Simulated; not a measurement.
# BGeH5+ (quartet): one geometry, many settings

Aim: run BGeH5+ (quartet) at one geometry under a spread of methods and options, and see what each costs and gives.

Computed with an electronic-structure code, Gaussian basis. Level: the settings change from run to run.

21 further runs of the same task are left out: 7 that didn't finish, 14 set aside as unsound or not needed. Runs told in other sessions of the task aren't counted.

### Step 1. The system

The geometry is a PBE0/def2-TZVP stationary point (not a proven minimum) of the parent state, kept for this charge and spin. No spin-orbit coupling is included. The filled d shell of Ge may be among the frozen orbitals whatever the setting's name suggests.

7 atoms, charge 1, spin multiplicity 4.

Atoms are counted from 1 here; the program's logs count them from 0.

Bond lengths: Ge1–B2 2.205 Å, Ge1–H3 1.535 Å, Ge1–H4 1.535 Å, Ge1–H5 1.537 Å, B2–H6 1.202 Å, B2–H7 1.202 Å. Angles: B2–Ge1–H3 104.9°, B2–Ge1–H4 104.9°, B2–Ge1–H5 109.6°, H3–Ge1–H4 113.2°, H3–Ge1–H5 111.8°, H4–Ge1–H5 111.8°, Ge1–B2–H6 91.6°, Ge1–B2–H7 91.6°, H6–B2–H7 131.7°.

### Step 2. MRCISD+Q(5,5)/STO-3G

in.yaml reads:

```yaml
crystal:
  periodic: [false, false, false]
  atoms:
    - {symbol: Ge, position_ang: [-0.009150, 0.000000, 0.305594]}
    - {symbol: B, position_ang: [0.133797, 0.000000, -1.895159]}
    - {symbol: H, position_ang: [0.709968, -1.282092, 0.749236]}
    - {symbol: H, position_ang: [0.709968, 1.282092, 0.749236]}
    - {symbol: H, position_ang: [-1.487565, 0.000000, 0.727212]}
    - {symbol: H, position_ang: [-0.354021, -1.096997, -1.961000]}
    - {symbol: H, position_ang: [-0.354021, 1.096997, -1.961000]}
basis:
  gaussian: {orbitals: STO-3G}
total_charge: 1
magnetization: {spin_polarized: false, initial_magnetization: 3}
correlation: {method: fic_mrcisd_q, electrons: all, active_space: {window: {electrons: 5, orbitals: 5}, states: [{multiplicity: 4, weights: [0.5, 1]}, {multiplicity: 6, weights: [1]}]}}
```

Launch:

```bash
dft run in.yaml --threads 1 --pin off --events-out ev --progress --plain --max-ram 2393MiB
```

Output:

```text
Functional definition: HF
  name "HF"
  cite "Fock, Z. Phys. 61, 126 (1930) doi:10.1007/BF01340294"
  parent pbe
  exchange = exact_x
  correlation = 0
406 factors; integrals over basis functions are off by at most 3.9e-8 eV
mean field evaluation 1: about -56557.1908 eV, gradient 1.0e1 eV
mean field evaluation 2: about -56557.2099 eV, gradient 1.0e1 eV
mean field evaluation 4: about -56558.4910 eV, gradient 1.5e0 eV
mean field evaluation 8: about -56558.5688 eV, gradient 1.8e0 eV
mean field evaluation 16: about -56558.8389 eV, gradient 2.4e-6 eV
mean field evaluation 32: about -56558.8389 eV, gradient 2.4e-6 eV
mean field -56558.83886141 eV, -2078.4989911988 hartree, gradient 2.4e-6 eV, S^2 3.750000; 4 other end points of the search recorded, 0 dependent functions left out
reference -56558.83886141 eV, -2078.4989911988 hartree; 22, 19 occupied and 6, 9 virtual orbitals, 406 factors
state -56558.54774222 eV, -2078.4882927660 hartree
state -56557.54738199 eV, -2078.4515302056 hartree
contracted CI cycle   1: correlation 0.00000000 eV, 0.0000000000 hartree, residual 1.01e1 eV
contracted CI cycle   2: correlation -2.62851360 eV, -0.0965960931 hartree, residual 2.64e0 eV
contracted CI cycle   3: correlation -2.77983843 eV, -0.1021571781 hartree, residual 9.02e-1 eV
contracted CI cycle   4: correlation -2.80741509 eV, -0.1031706016 hartree, residual 6.41e-1 eV
contracted CI cycle   5: correlation -2.81901131 eV, -0.1035967549 hartree, residual 3.66e-1 eV
contracted CI cycle   6: correlation -2.82169053 eV, -0.1036952145 hartree, residual 1.60e-1 eV
contracted CI cycle   7: correlation -2.82220183 eV, -0.1037140042 hartree, residual 6.82e-2 eV
contracted CI cycle   8: correlation -2.82229319 eV, -0.1037173616 hartree, residual 3.00e-2 eV
contracted CI cycle   9: correlation -2.82230739 eV, -0.1037178834 hartree, residual 1.27e-2 eV
contracted CI cycle  10: correlation -2.82231007 eV, -0.1037179822 hartree, residual 5.03e-3 eV
contracted CI cycle  11: correlation -2.82231050 eV, -0.1037179977 hartree, residual 1.78e-3 eV
state -56558.54774222 eV, -2078.4882927660 hartree; corrected -56561.77565907 eV, -2078.6069165223 hartree
contracted CI cycle   1: correlation 0.00000000 eV, 0.0000000000 hartree, residual 1.04e1 eV
contracted CI cycle   2: correlation -2.60782252 eV, -0.0958357101 hartree, residual 2.81e0 eV
contracted CI cycle   3: correlation -2.76848915 eV, -0.1017400997 hartree, residual 1.03e0 eV
contracted CI cycle   4: correlation -2.79335380 eV, -0.1026538587 hartree, residual 5.24e-1 eV
contracted CI cycle   5: correlation -2.80043838 eV, -0.1029142122 hartree, residual 2.48e-1 eV
contracted CI cycle   6: correlation -2.80157628 eV, -0.1029560292 hartree, residual 1.09e-1 eV
contracted CI cycle   7: correlation -2.80178023 eV, -0.1029635244 hartree, residual 4.57e-2 eV
contracted CI cycle   8: correlation -2.80182312 eV, -0.1029651005 hartree, residual 2.29e-2 eV
contracted CI cycle   9: correlation -2.80183134 eV, -0.1029654026 hartree, residual 9.06e-3 eV
contracted CI cycle  10: correlation -2.80183278 eV, -0.1029654557 hartree, residual 3.74e-3 eV
contracted CI cycle  11: correlation -2.80183306 eV, -0.1029654658 hartree, residual 1.76e-3 eV
state -56557.54738199 eV, -2078.4515302056 hartree; corrected -56560.67598444 eV, -2078.5665042249 hartree
state -56547.55578197 eV, -2078.0843456773 hartree
contracted CI cycle   1: correlation 0.00000000 eV, 0.0000000000 hartree, residual 9.40e0 eV
contracted CI cycle   2: correlation -2.35690215 eV, -0.0866145565 hartree, residual 2.44e0 eV
contracted CI cycle   3: correlation -2.48206035 eV, -0.0912140356 hartree, residual 9.14e-1 eV
contracted CI cycle   4: correlation -2.50530487 eV, -0.0920682556 hartree, residual 5.42e-1 eV
contracted CI cycle   5: correlation -2.51335252 eV, -0.0923640014 hartree, residual 2.92e-1 eV
contracted CI cycle   6: correlation -2.51524904 eV, -0.0924336974 hartree, residual 1.41e-1 eV
contracted CI cycle   7: correlation -2.51574761 eV, -0.0924520194 hartree, residual 7.74e-2 eV
contracted CI cycle   8: correlation -2.51590870 eV, -0.0924579395 hartree, residual 4.86e-2 eV
contracted CI cycle   9: correlation -2.51596672 eV, -0.0924600714 hartree, residual 3.04e-2 eV
contracted CI cycle  10: correlation -2.51598743 eV, -0.0924608327 hartree, residual 1.82e-2 eV
contracted CI cycle  11: correlation -2.51599505 eV, -0.0924611126 hartree, residual 1.03e-2 eV
contracted CI cycle  12: correlation -2.51599773 eV, -0.0924612113 hartree, residual 5.77e-3 eV
contracted CI cycle  13: correlation -2.51599837 eV, -0.0924612348 hartree, residual 2.87e-3 eV
state -56547.55578197 eV, -2078.0843456773 hartree; corrected -56550.35812445 eV, -2078.1873298641 hartree
Total energy: -56556.76877537 eV, -2078.4229169401 hartree
```

It took 2.2 s on 1 thread of Arm Neoverse V1, shared host.

From the report: 17 determinants; active occupations (of the averaged states) 1.40, 1.19, 1.00, 0.98, 0.42.

### Step 3. CCSD(T) on ROHF/STO-3G

in.yaml, as its differences from that of step 2:

```diff
@@ -14,2 +14,4 @@
 magnetization: {spin_polarized: false, initial_magnetization: 3}
-correlation: {method: fic_mrcisd_q, electrons: all, active_space: {window: {electrons: 5, orbitals: 5}, states: [{multiplicity: 4, weights: [0.5, 1]}, {multiplicity: 6, weights: [1]}]}}
+hamiltonian: {pseudopotentials: {relativity: none}}
+correlation: {method: ccsd_t, electrons: all}
+scf: {lower_state_search: light}
```

The command is unchanged.

Output:

```text
Functional definition: HF
  name "HF"
  cite "Fock, Z. Phys. 61, 126 (1930) doi:10.1007/BF01340294"
  parent pbe
  exchange = exact_x
  correlation = 0
310 factors; integrals over basis functions are off by at most 4.1e-5 eV
mean field evaluation 1: about -56557.1934 eV, gradient 1.0e1 eV
mean field evaluation 2: about -56557.2092 eV, gradient 1.0e1 eV
mean field evaluation 4: about -56558.4904 eV, gradient 1.5e0 eV
mean field evaluation 8: about -56558.5684 eV, gradient 1.8e0 eV
mean field evaluation 16: about -56558.8386 eV, gradient 2.2e-6 eV
mean field evaluation 32: about -56558.8386 eV, gradient 8.0e-3 eV
mean field evaluation 64: about -56557.8015 eV, gradient 2.7e-1 eV
mean field evaluation 96: about -56555.2488 eV, gradient 1.1e0 eV
mean field -56558.83862990 eV, -2078.4989826912 hartree, gradient 2.1e-6 eV, S^2 3.750000; 5 other end points of the search recorded, 0 dependent functions left out
mean field evaluation 128: about -56557.9317 eV, gradient 5.2e-1 eV
determinant -56558.83862990 eV, -2078.4989826912 hartree, with singles and doubles -56561.66511385 eV, -2078.6028540604 hartree
determinant -56557.80099600 eV, -2078.4608503487 hartree, with singles and doubles -56560.62264853 eV, -2078.5645441664 hartree
reference -56558.83862990 eV, -2078.4989826912 hartree; 22, 19 occupied and 6, 9 virtual orbitals, 310 factors
second order -1.78492407 eV of doubles, -0.03481476 eV of singles
cycle   1  -2.82614923 eV  change    3.3e-4 eV  update   5.7e-3
cycle   2  -2.82666546 eV  change   -5.2e-4 eV  update   4.2e-3
cycle   3  -2.82750998 eV  change   -8.4e-4 eV  update   3.4e-3
cycle   4  -2.82851379 eV  change   -1.0e-3 eV  update   1.9e-3
cycle   5  -2.83209815 eV  change   -3.6e-3 eV  update   1.3e-3
cycle   6  -2.83334394 eV  change   -1.2e-3 eV  update   4.3e-4
cycle   7  -2.83413441 eV  change   -7.9e-4 eV  update   2.3e-4
cycle   8  -2.83419006 eV  change   -5.6e-5 eV  update   9.4e-5
cycle   9  -2.83409286 eV  change    9.7e-5 eV  update   4.2e-5
cycle  10  -2.83407357 eV  change    1.9e-5 eV  update   1.5e-5
perturbative correction -0.06788153 eV, -0.0024946003 hartree
Total energy: -56561.74058500 eV, -2078.6056275741 hartree
```

Run time: 2.2 s. Hardware: 1 thread of Arm Neoverse V1, shared host.

From the report: correlation -2.9020 eV; T1 0.029; largest double amplitude 0.07.

### Step 4. CASSCF(3,9)/6-31G

in.yaml, as its differences from that of step 3:

```diff
@@ -11,7 +11,5 @@
 basis:
-  gaussian: {orbitals: STO-3G}
+  gaussian: {orbitals: 6-31G, fitting: {mean_field: def2-universal-jkfit}}
 total_charge: 1
 magnetization: {spin_polarized: false, initial_magnetization: 3}
-hamiltonian: {pseudopotentials: {relativity: none}}
-correlation: {method: ccsd_t, electrons: all}
-scf: {lower_state_search: light}
+correlation: {active_space: {window: {electrons: 3, orbitals: 9}}}
```

Same command.

Output:

```text
Functional definition: HF
  name "HF"
  cite "Fock, Z. Phys. 61, 126 (1930) doi:10.1007/BF01340294"
  parent pbe
  exchange = exact_x
  correlation = 0
431 factors; integrals over basis functions are off by at most 7.9e-2 eV
mean field evaluation 1: about -57197.3392 eV, gradient 1.2e1 eV
mean field evaluation 2: about -57198.2781 eV, gradient 5.5e0 eV
mean field evaluation 4: about -57198.5619 eV, gradient 1.4e0 eV
mean field evaluation 8: about -57198.2452 eV, gradient 4.7e0 eV
mean field evaluation 16: about -57198.2661 eV, gradient 8.1e-2 eV
mean field evaluation 32: about -57197.2925 eV, gradient 8.9e0 eV
mean field -57198.92310810 eV, -2102.0216533999 hartree, gradient 1.8e-6 eV, S^2 3.750000; 6 other end points of the search recorded, 0 dependent functions left out
reference -57198.92310810 eV, -2102.0216533999 hartree; 22, 19 occupied and 26, 29 virtual orbitals, 431 factors
state -57199.09568747 eV, -2102.0279955750 hartree
Total energy: -57199.09568747 eV, -2102.0279955750 hartree
```

Wall time 12 s (1 thread of Arm Neoverse V1, shared host).

From the report: 84 determinants; active occupations 1.00, 1.00, 1.00, 0.00, 0.00, 0.00, 0.00, 0.00, 0.00.

### Step 5. MP2 on UHF/STO-3G

in.yaml, as its differences from that of step 4:

```diff
@@ -11,5 +11,6 @@
 basis:
-  gaussian: {orbitals: 6-31G, fitting: {mean_field: def2-universal-jkfit}}
+  gaussian: {orbitals: STO-3G}
 total_charge: 1
-magnetization: {spin_polarized: false, initial_magnetization: 3}
-correlation: {active_space: {window: {electrons: 3, orbitals: 9}}}
+magnetization: {spin_polarized: true, initial_magnetization: 3}
+correlation: {method: mp2, electrons: outside_noble_gas}
+output: {forces: true}
```

Same command.

Output:

```text
Functional definition: HF
  name "HF"
  cite "Fock, Z. Phys. 61, 126 (1930) doi:10.1007/BF01340294"
  parent pbe
  exchange = exact_x
  correlation = 0
310 factors; integrals over basis functions are off by at most 4.1e-5 eV
mean field evaluation 1: about -56557.2125 eV, gradient 9.3e0 eV
mean field evaluation 2: about -56557.2294 eV, gradient 9.3e0 eV
mean field evaluation 4: about -56558.5488 eV, gradient 1.3e0 eV
mean field evaluation 8: about -56558.4788 eV, gradient 7.8e-1 eV
mean field evaluation 16: about -56558.9085 eV, gradient 2.9e-6 eV
mean field evaluation 32: about -56558.7659 eV, gradient 1.5e0 eV
mean field -56558.90852614 eV, -2078.5015513304 hartree, gradient 2.9e-6 eV, S^2 3.759639; 5 other end points of the search recorded, 0 dependent functions left out
15 core orbitals not correlated, not the lowest: weight in the atoms' cores, before any rotation towards them, 0.920 or more for the frozen orbitals, at most 0.058 for the correlated occupied ones
reference -56558.90852614 eV, -2078.5015513304 hartree; 7, 4 occupied and 6, 9 virtual orbitals, 310 factors
second order -1.61248814 eV of doubles, -0.00000000 eV of singles
the calculation of the forces begins
Total energy: -56560.52101428 eV, -2078.5608091767 hartree
Atom 0 at    -0.009150     0.000000     0.305594 Å, force    -0.567177    -0.000000     1.628499 eV/Å
Atom 1 at     0.133797     0.000000    -1.895159 Å, force     4.492979    -0.000000     1.672702 eV/Å
Atom 2 at     0.709968    -1.282092     0.749236 Å, force    -0.353760     0.954432    -0.681767 eV/Å
Atom 3 at     0.709968     1.282092     0.749236 Å, force    -0.353760    -0.954432    -0.681767 eV/Å
Atom 4 at    -1.487565     0.000000     0.727212 Å, force     1.367588     0.000000    -0.743042 eV/Å
Atom 5 at    -0.354021    -1.096997    -1.961000 Å, force    -2.292935    -1.143071    -0.597312 eV/Å
Atom 6 at    -0.354021     1.096997    -1.961000 Å, force    -2.292935     1.143071    -0.597312 eV/Å
Dipole moment:    -0.105418     0.000000    -0.681389 e Å
```

Run time: 0.9 s. Hardware: 1 thread of Arm Neoverse V1, shared host.

From the report: ⟨S²⟩ of the determinant 3.760 (pure quartet: 3.75).

### Step 6. MP2 on ROHF/cc-pVDZ

in.yaml, as its differences from that of step 5:

```diff
@@ -11,6 +11,7 @@
 basis:
-  gaussian: {orbitals: STO-3G}
+  gaussian: {orbitals: cc-pVDZ}
 total_charge: 1
-magnetization: {spin_polarized: true, initial_magnetization: 3}
+magnetization: {spin_polarized: false, initial_magnetization: 3}
 correlation: {method: mp2, electrons: outside_noble_gas}
-output: {forces: true}
+accuracy: high
+scf: {lower_state_search: full}
```

Same command.

Output:

```text
Functional definition: HF
  name "HF"
  cite "Fock, Z. Phys. 61, 126 (1930) doi:10.1007/BF01340294"
  parent pbe
  exchange = exact_x
  correlation = 0
1535 factors; integrals over basis functions are off by at most 4.4e-9 eV
mean field evaluation 1: about -57206.2690 eV, gradient 1.4e1 eV
mean field evaluation 2: about -57206.3233 eV, gradient 1.4e1 eV
mean field evaluation 4: about -57207.6776 eV, gradient 3.0e0 eV
mean field evaluation 8: about -57207.8323 eV, gradient 1.5e0 eV
mean field evaluation 16: about -57208.2004 eV, gradient 5.1e-4 eV
mean field evaluation 32: about -57207.7038 eV, gradient 1.6e-5 eV
mean field evaluation 64: about -57208.1974 eV, gradient 1.3e-1 eV
mean field evaluation 96: about -57122.1891 eV, gradient 1.3e2 eV
mean field evaluation 128: about -57207.6847 eV, gradient 1.1e-1 eV
mean field evaluation 160: about -57202.6119 eV, gradient 1.9e1 eV
mean field evaluation 192: about -57207.6833 eV, gradient 1.4e-1 eV
mean field -57208.20037609 eV, -2102.3625867102 hartree, gradient 1.0e-8 eV, S^2 3.750000; 12 other end points of the search recorded, 0 dependent functions left out
mean field evaluation 224: about -57206.2596 eV, gradient 1.2e1 eV
mean field evaluation 256: about -57207.8074 eV, gradient 2.1e0 eV
15 core orbitals not correlated: weight in the atoms' cores, before any rotation towards them, 0.999 or more for the frozen orbitals, at most 0.000 for the correlated occupied ones
reference -57208.20037609 eV, -2102.3625867102 hartree; 7, 4 occupied and 44, 47 virtual orbitals, 1535 factors
second order -4.32814369 eV of doubles, -0.07940700 eV of singles
Total energy: -57212.60792678 eV, -2102.5245612108 hartree
```

Run time: 13 s. Hardware: 1 thread of Arm Neoverse V1, shared host.

### Step 7. MRCISD+Q(relaxed)(5,6)/STO-3G

in.yaml, as its differences from that of step 6:

```diff
@@ -11,7 +11,6 @@
 basis:
-  gaussian: {orbitals: cc-pVDZ}
+  gaussian: {orbitals: STO-3G, fitting: {mean_field: def2-universal-jkfit}}
 total_charge: 1
 magnetization: {spin_polarized: false, initial_magnetization: 3}
-correlation: {method: mp2, electrons: outside_noble_gas}
-accuracy: high
-scf: {lower_state_search: full}
+correlation: {method: fic_mrcisd_q_relaxed, electrons: valence, active_space: {window: {electrons: 5, orbitals: 6}}}
+scf: {lower_state_search: off}
```

Launched as before.

Output:

```text
Functional definition: HF
  name "HF"
  cite "Fock, Z. Phys. 61, 126 (1930) doi:10.1007/BF01340294"
  parent pbe
  exchange = exact_x
  correlation = 0
these checks for a lower state are left out or cut short: stability, starts, cluster_reference, orbital_swaps, neighbouring_geometries, increment
431 factors; integrals over basis functions are off by at most 1.6e-2 eV
mean field evaluation 1: about -56557.2238 eV, gradient 1.0e1 eV
mean field evaluation 2: about -56558.3075 eV, gradient 4.5e0 eV
mean field evaluation 4: about -56558.6259 eV, gradient 1.5e0 eV
mean field evaluation 8: about -56558.7762 eV, gradient 1.1e0 eV
mean field -56558.85631713 eV, -2078.4996326847 hartree, gradient 2.7e-6 eV, S^2 3.750000; 0 other end points of the search recorded, 0 dependent functions left out
reference -56558.85631713 eV, -2078.4996326847 hartree; 22, 19 occupied and 6, 9 virtual orbitals, 431 factors
state -56559.29902997 eV, -2078.5159020815 hartree
contracted CI cycle   1: correlation 0.00000000 eV, 0.0000000000 hartree, residual 8.69e0 eV
contracted CI cycle   2: correlation -2.07665003 eV, -0.0763154811 hartree, residual 1.83e0 eV
contracted CI cycle   3: correlation -2.18222737 eV, -0.0801953768 hartree, residual 6.91e-1 eV
contracted CI cycle   4: correlation -2.20266085 eV, -0.0809462934 hartree, residual 4.55e-1 eV
contracted CI cycle   5: correlation -2.21134353 eV, -0.0812653757 hartree, residual 2.81e-1 eV
contracted CI cycle   6: correlation -2.21399094 eV, -0.0813626664 hartree, residual 1.42e-1 eV
contracted CI cycle   7: correlation -2.21462943 eV, -0.0813861303 hartree, residual 6.30e-2 eV
contracted CI cycle   8: correlation -2.21475257 eV, -0.0813906558 hartree, residual 2.82e-2 eV
contracted CI cycle   9: correlation -2.21477406 eV, -0.0813914454 hartree, residual 1.09e-2 eV
contracted CI cycle  10: correlation -2.21477787 eV, -0.0813915856 hartree, residual 4.80e-3 eV
contracted CI cycle  11: correlation -2.21477855 eV, -0.0813916106 hartree, residual 2.02e-3 eV
state -56559.29902997 eV, -2078.5159020815 hartree; corrected -56561.73316283 eV, -2078.6053548141 hartree
Total energy: -56561.73316283 eV, -2078.6053548141 hartree
Checks for a lower state left out: stability, starts, cluster_reference, orbital_swaps, neighbouring_geometries, increment
```

Wall time 1.3 s (1 thread of Arm Neoverse V1, shared host).

From the report: 55 determinants; active occupations 1.97, 1.00, 1.00, 1.00, 0.03, 0.00.

### Step 8. NEVPT2(3,7)/STO-3G

in.yaml, as its differences from that of step 7:

```diff
@@ -11,6 +11,6 @@
 basis:
-  gaussian: {orbitals: STO-3G, fitting: {mean_field: def2-universal-jkfit}}
+  gaussian: {orbitals: STO-3G}
 total_charge: 1
 magnetization: {spin_polarized: false, initial_magnetization: 3}
-correlation: {method: fic_mrcisd_q_relaxed, electrons: valence, active_space: {window: {electrons: 5, orbitals: 6}}}
-scf: {lower_state_search: off}
+correlation: {method: sc_nevpt2, electrons: all, active_space: {window: {electrons: 3, orbitals: 7}}}
+scf: {lower_state_search: light}
```

Launched as before.

Output:

```text
Functional definition: HF
  name "HF"
  cite "Fock, Z. Phys. 61, 126 (1930) doi:10.1007/BF01340294"
  parent pbe
  exchange = exact_x
  correlation = 0
310 factors; integrals over basis functions are off by at most 4.1e-5 eV
mean field evaluation 1: about -56557.1934 eV, gradient 1.0e1 eV
mean field evaluation 2: about -56557.2092 eV, gradient 1.0e1 eV
mean field evaluation 4: about -56558.4904 eV, gradient 1.5e0 eV
mean field evaluation 8: about -56558.5684 eV, gradient 1.8e0 eV
mean field evaluation 16: about -56558.8386 eV, gradient 2.2e-6 eV
mean field evaluation 32: about -56558.8386 eV, gradient 2.1e-6 eV
mean field -56558.83862990 eV, -2078.4989826912 hartree, gradient 2.1e-6 eV, S^2 3.750000; 4 other end points of the search recorded, 0 dependent functions left out
reference -56558.83862990 eV, -2078.4989826912 hartree; 22, 19 occupied and 6, 9 virtual orbitals, 310 factors
state -56558.87163674 eV, -2078.5001956699 hartree
state -56558.87163674 eV, -2078.5001956699 hartree; corrected -56560.58098474 eV, -2078.5630130503 hartree
WARN: 1 active orbitals are nearly empty or full. The corrections depend on them more than the energy does, and are more stable in an active space without them
Total energy: -56560.58098474 eV, -2078.5630130503 hartree
```

It took 1.4 s on 1 thread of Arm Neoverse V1, shared host.

From the report: 20 determinants; active occupations 1.00, 1.00, 1.00, 0.00, 0.00, 0.00, 0.00. The report marks this result as in doubt.

(Part 1 of 2 ends here.)
